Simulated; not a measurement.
# TaF3: trial inputs

The task: vary one input for TaF3 at random, run each variation, and where one fails, undo its changes one group at a time.

Method: DFT PBE, scalar-relativistic, plane waves, PAW for the reference; the trials change it, as their inputs show.

9 further runs of the same task are left out: 1 for a known fault of the program, 3 that didn't finish, 5 set aside as unsound or not needed.

### Step 1. The system as given

Symmetry: Pm-3m, No. 221, cubic system. Conventional cell: a = 3.901 Å, b = 3.901 Å, c = 3.901 Å, α = 90.00°, β = 90.00°, γ = 90.00°. Ta (site symmetry m-3m) is surrounded by 6 F at 1.95 Å. F (site symmetry 4/mmm) is surrounded by 2 Ta at 1.95 Å.

As a file:

```xyz
4
Lattice="3.9012 0.0000 0.0000 0.0000 3.9012 0.0000 0.0000 0.0000 3.9012" Properties=species:S:1:pos:R:3 pbc="T T T"
Ta    0.0000    0.0000    0.0000
F     1.9506    0.0000    0.0000
F     0.0000    1.9506    0.0000
F     0.0000    0.0000    1.9506
```

The structure comes from the Crystallography Open Database; it is used as listed.

### Step 2. The reference input

input.yaml

```yaml
crystal:
  lattice:
    - [3.9012, 0.0, 0.0]
    - [0.0, 3.9012, 0.0]
    - [0.0, 0.0, 3.9012]
  atoms:
    - { symbol: Ta, position: [0.0, 0.0, 0.0] }
    - { symbol: F, position: [0.5, 0.0, 0.0] }
    - { symbol: F, position: [0.0, 0.5, 0.0] }
    - { symbol: F, position: [0.0, 0.0, 0.5] }
basis:
  ecutwfc: 420
kpoints:
  mp_grid: { grid: [6, 6, 6] }
hamiltonian:
  xc: pbe
scf:
  occupations: { method: gaussian, width: 0.1 }
output:
  forces: true
  stress: true
  eigenvalues: true
```

It was run beforehand and gave: -3089.4498 eV/atom at zero smearing, pressure 25.44 GPa, largest force 0.000 eV/Å, no gap on the mesh, in 6 SCF cycles and 0.66 s.

Settings here are deliberately varied, not converged. Energies are extrapolated to zero smearing. Many trials also carry a cap on SCF cycles, which stays when other changes are undone.

### Step 3. Trial 1

input.yaml, as its differences from that of step 2:

```diff
@@ -12,2 +12,3 @@
   ecutwfc: 420
+  ecutrho_ratio: 3
 kpoints:
@@ -17,3 +18,5 @@
 scf:
-  occupations: { method: gaussian, width: 0.1 }
+  occupations: { method: fermi_dirac, width: "300 K" }
+  max_iter: 80
+  convergence: { dr2_threshold: "1e-8 eV" }
 output:
@@ -22 +25,2 @@
   eigenvalues: true
+  efg: {}
```

The run is started by

```bash
$ dft run input.yaml --threads 1 --pin off --max-ram 1331MiB --backend cpu --events-out ev --progress --plain --runs-dir out
```

The log of the run, shortened:

```text
Warning: basis.ecutrho_ratio = 3 (ecutrho = 1260 eV) is below the records' recommended 1680 eV
Warning: output.stress: scf.convergence.dr2_threshold = 1e-8 eV is looser than the 4e-10 eV advised for a printed stress (1e-10 eV for each atom of the cell: 4). What an SCF threshold leaves in a stress goes as its square root, and in the free energy as the threshold itself, and one [...]
settings of this run that can trade accuracy for cost: basis.ecutrho_ratio < 4. Do not mix this run's numbers with those of runs without the same settings; the input reference describes each key
Warning: RAYON_NUM_THREADS=1 ignored (pool sized by the plan → 1); use --threads N
Ta: output.efg is read without spin–orbit coupling, which moves field gradients at and beside such atoms by some per cent and up to a factor of two; PAW files take it under magnetization.noncollinear and magnetization.spin_orbit
[...]
Pseudopotentials: kind: paw
Pseudopotential: Ta, paw, valence charge 13, recommended cutoff 420 eV (normal), Ta.paw
Pseudopotential: F, paw, valence charge 7, recommended cutoff 420 eV (normal), F.paw
Functional definition: PBE
[...]
Crystal: 4 atoms, lattice volume = 59.374 Å³
Basis set: ecut = 420 eV, 1189 PW (Γ), exchange–correlation on 60×60×60 points (8 copies of the dense FFT grid, shifted against one another)
Bands: 21, of which v1, the nominal top of the filled ones, is band 17 counted from 1 (16 counted from 0)
Symmetry: 48 space group operations
Space group: Pm-3m (ITA 221), of the structure as read, at distance tolerance 3.9e-5 Å
k-points: 20 of 216
[...]
SCF converged after 7 iterations
Free energy (F): -12357.801434 eV
[...]
E sigma→0 (E₀):  -12357.797228 eV
Entropy (-TS):   -0.008411 eV (-2.103 meV/atom)
Fermi energy:    10.259620 eV
[...]
--- Forces (eV/Å), atoms counted from 1 ---
  atom   1  Ta     0.00000000     0.00000000     0.00000000
  atom   2  F     -0.00000000     0.00000000    -0.00000000
  atom   3  F     -0.00000000    -0.00000000     0.00000000
  atom   4  F     -0.00000000     0.00000000    -0.00000000
[...]
--- Stress (GPa, compression-positive) ---
       25.395757       0.000000       0.000000
        0.000000      25.395757      -0.000000
        0.000000       0.000000      25.395757
  P = ⅓ Tr σ = 25.3958 GPa (253.958 kbar)
--- PAW observables at the nuclei: V_zz in 10²¹ V/m², potentials from the cell's mean, atoms counted from 1 ---
  atom   1  Ta V_zz =    -0.000000   η = 0.0000   by run symmetry: forbidden
            electrostatic potential = -14486.570201 V   contact ρ = none
  atom   2  F  V_zz =    +6.910866   η = 0.0000   by run symmetry: allowed
            electrostatic potential = -737.542303 V   contact ρ = none
  atom   3  F  V_zz =    +6.910866   η = 0.0000   by run symmetry: allowed
            electrostatic potential = -737.542303 V   contact ρ = none
  atom   4  F  V_zz =    +6.910866   η = 0.0000   by run symmetry: allowed
            electrostatic potential = -737.542303 V   contact ρ = none
--- Band table (eV; the first three rows and the last of 20) ---
  k-point 0: bands = ["-59.9265", "-26.7960", "-26.7960", "-26.7960", "-18.8674", "-18.5682", "-18.5682", "0.0505", "0.0505", "0.0505", "0.9666", "0.9666", "0.9666", "1.0161", "1.0161", "1.0161", "8.9928", "8.9928", "8.9928", "9.7412", "12.8611"]
[...]
settings of this run that can trade accuracy for cost: basis.ecutrho_ratio < 4. Do not mix this run's numbers with those of runs without the same settings; the input reference describes each key
```

Run time: 1.4 s. Hardware: 1 thread of an x86-64 CPU, shared host; peak memory 0.42 GiB.

The run converges in 7 SCF iterations on 20 irreducible k-points: energy 0.51 meV per atom above the reference, pressure 25.40 GPa, no gap on the mesh. It warns that the density cutoff lies under the recommended one; that field gradients leave spin–orbit coupling out; that the typed SCF threshold is loose for the stress.

### Step 4. Trial 2

input.yaml, as its differences from that of step 2:

```diff
@@ -10,2 +10,3 @@
     - { symbol: F, position: [0.0, 0.0, 0.5] }
+total_charge: -0.5
 basis:
@@ -13,3 +14,3 @@
 kpoints:
-  mp_grid: { grid: [6, 6, 6] }
+  mp_grid: { grid: [4, 4, 4] }
 hamiltonian:
```

The run is started by

```bash
$ dft run input.yaml --threads 1 --pin off --max-ram 1331MiB --backend cpu --events-out ev --progress --plain --runs-dir out
```

The log of the run, shortened:

```text
Warning: RAYON_NUM_THREADS=1 ignored (pool sized by the plan → 1); use --threads N
[...]
Pseudopotentials: kind: paw
Pseudopotential: Ta, paw, valence charge 13, recommended cutoff 420 eV (normal), Ta.paw
Pseudopotential: F, paw, valence charge 7, recommended cutoff 420 eV (normal), F.paw
Functional definition: PBE
[...]
Crystal: 4 atoms, lattice volume = 59.374 Å³
Basis set: ecut = 420 eV, 1189 PW (Γ), exchange–correlation on 54×54×54 points (8 copies of the dense FFT grid, shifted against one another)
Bands: 22, of which v1, the nominal top of the filled ones, is band 17 counted from 1 (16 counted from 0)
Symmetry: 48 space group operations
Space group: Pm-3m (ITA 221), of the structure as read, at distance tolerance 3.9e-5 Å
k-points: 10 of 64
[...]
SCF iter   1: F=—  HF=-12352.863898 eV  |F-HF|=—  |Δ(HF+E_count)|=         —  Δρ=5.18e-2  dr2=1.16e0  ethr=1.77e-3  ⟨swp⟩=5.3  Hψ=1025  notcnv=0
[...]
SCF iter   9: F=-12352.534707 eV  HF=-12352.534707 eV  |F-HF|=7.48e-10  |Δ(HF+E_count)|=   4.35e-8  Δρ=1.67e-6  dr2=1.36e-9  ethr=2.90e-10  ⟨swp⟩=6.3  Hψ=887  notcnv=0
[...]
SCF converged after 9 iterations
Free energy (F): -12352.534707 eV
[...]
E sigma→0 (E₀):  -12352.520566 eV
Entropy (-TS):   -0.028283 eV (-7.071 meV/atom)
Fermi energy:    10.767936 eV
[...]
--- Forces (eV/Å), atoms counted from 1 ---
  atom   1  Ta     0.00000000     0.00000000     0.00000000
  atom   2  F      0.00000000    -0.00000000     0.00000000
  atom   3  F      0.00000000    -0.00000000     0.00000000
  atom   4  F     -0.00000000     0.00000000     0.00000000
[...]
--- Stress (GPa, compression-positive) ---
       29.129479      -0.000000       0.000000
       -0.000000      29.129479       0.000000
        0.000000       0.000000      29.129479
  P = ⅓ Tr σ = 29.1295 GPa (291.295 kbar)
--- Band table (eV; the first three rows and the last of 10) ---
[... band rows left out ...]
[...]
```

It took 0.6 s on 1 thread of an x86-64 CPU, shared host; peak memory 0.36 GiB.

The run converges in 9 SCF iterations on 10 irreducible k-points: pressure 29.13 GPa (with the neutralising background of the charged cell), no gap on the mesh.

### Step 5. Trial 3

input.yaml, as its differences from that of step 2:

```diff
@@ -16,2 +16,3 @@
   xc: pbe
+  dispersion: d3bj
 scf:
```

The run is started by

```bash
$ dft run input.yaml --threads 1 --pin off --max-ram 1331MiB --backend cpu --events-out ev --progress --plain --runs-dir out
```

The log of the run, shortened:

```text
Warning: RAYON_NUM_THREADS=1 ignored (pool sized by the plan → 1); use --threads N
[...]
Pseudopotentials: kind: paw
Pseudopotential: Ta, paw, valence charge 13, recommended cutoff 420 eV (normal), Ta.paw
Pseudopotential: F, paw, valence charge 7, recommended cutoff 420 eV (normal), F.paw
Functional definition: PBE
[...]
Crystal: 4 atoms, lattice volume = 59.374 Å³
Basis set: ecut = 420 eV, 1189 PW (Γ), exchange–correlation on 54×54×54 points (8 copies of the dense FFT grid, shifted against one another)
Bands: 21, of which v1, the nominal top of the filled ones, is band 17 counted from 1 (16 counted from 0)
Symmetry: 48 space group operations
Space group: Pm-3m (ITA 221), of the structure as read, at distance tolerance 3.9e-5 Å
k-points: 20 of 216
[...]
SCF iter   1: F=—  HF=-12358.301168 eV  |F-HF|=—  |Δ(HF+E_count)|=         —  Δρ=2.58e-3  dr2=3.07e-3  ethr=1.77e-3  ⟨swp⟩=5.4  Hψ=1984  notcnv=0
[...]
SCF converged after 6 iterations
Free energy (F): -12358.300099 eV
[...]
E sigma→0 (E₀):  -12358.292224 eV
Entropy (-TS):   -0.015749 eV (-3.937 meV/atom)
Fermi energy:    10.272605 eV
[...]
--- Forces (eV/Å), atoms counted from 1 ---
  atom   1  Ta    -0.00000000     0.00000000    -0.00000000
  atom   2  F      0.00000000    -0.00000000    -0.00000000
  atom   3  F      0.00000000     0.00000000     0.00000000
  atom   4  F      0.00000000     0.00000000    -0.00000000
[...]
--- Stress (GPa, compression-positive) ---
       23.975042      -0.000000      -0.000000
        0.000000      23.975042       0.000000
        0.000000      -0.000000      23.975042
  P = ⅓ Tr σ = 23.9750 GPa (239.750 kbar)
--- Band table (eV; the first three rows and the last of 20) ---
  k-point 0: bands = ["-59.9195", "-26.7896", "-26.7896", "-26.7896", "-18.8656", "-18.5664", "-18.5664", "0.0524", "0.0524", "0.0524", "0.9680", "0.9680", "0.9680", "1.0179", "1.0179", "1.0179", "8.9971", "8.9971", "8.9971", "9.7427", "12.8661"]
[...]
```

Wall time 0.63 s (1 thread of an x86-64 CPU, shared host); peak memory 0.36 GiB.

The run converges in 6 SCF iterations on 20 irreducible k-points: pressure 23.98 GPa, no gap on the mesh.

(Continued in part 2 of 2.)
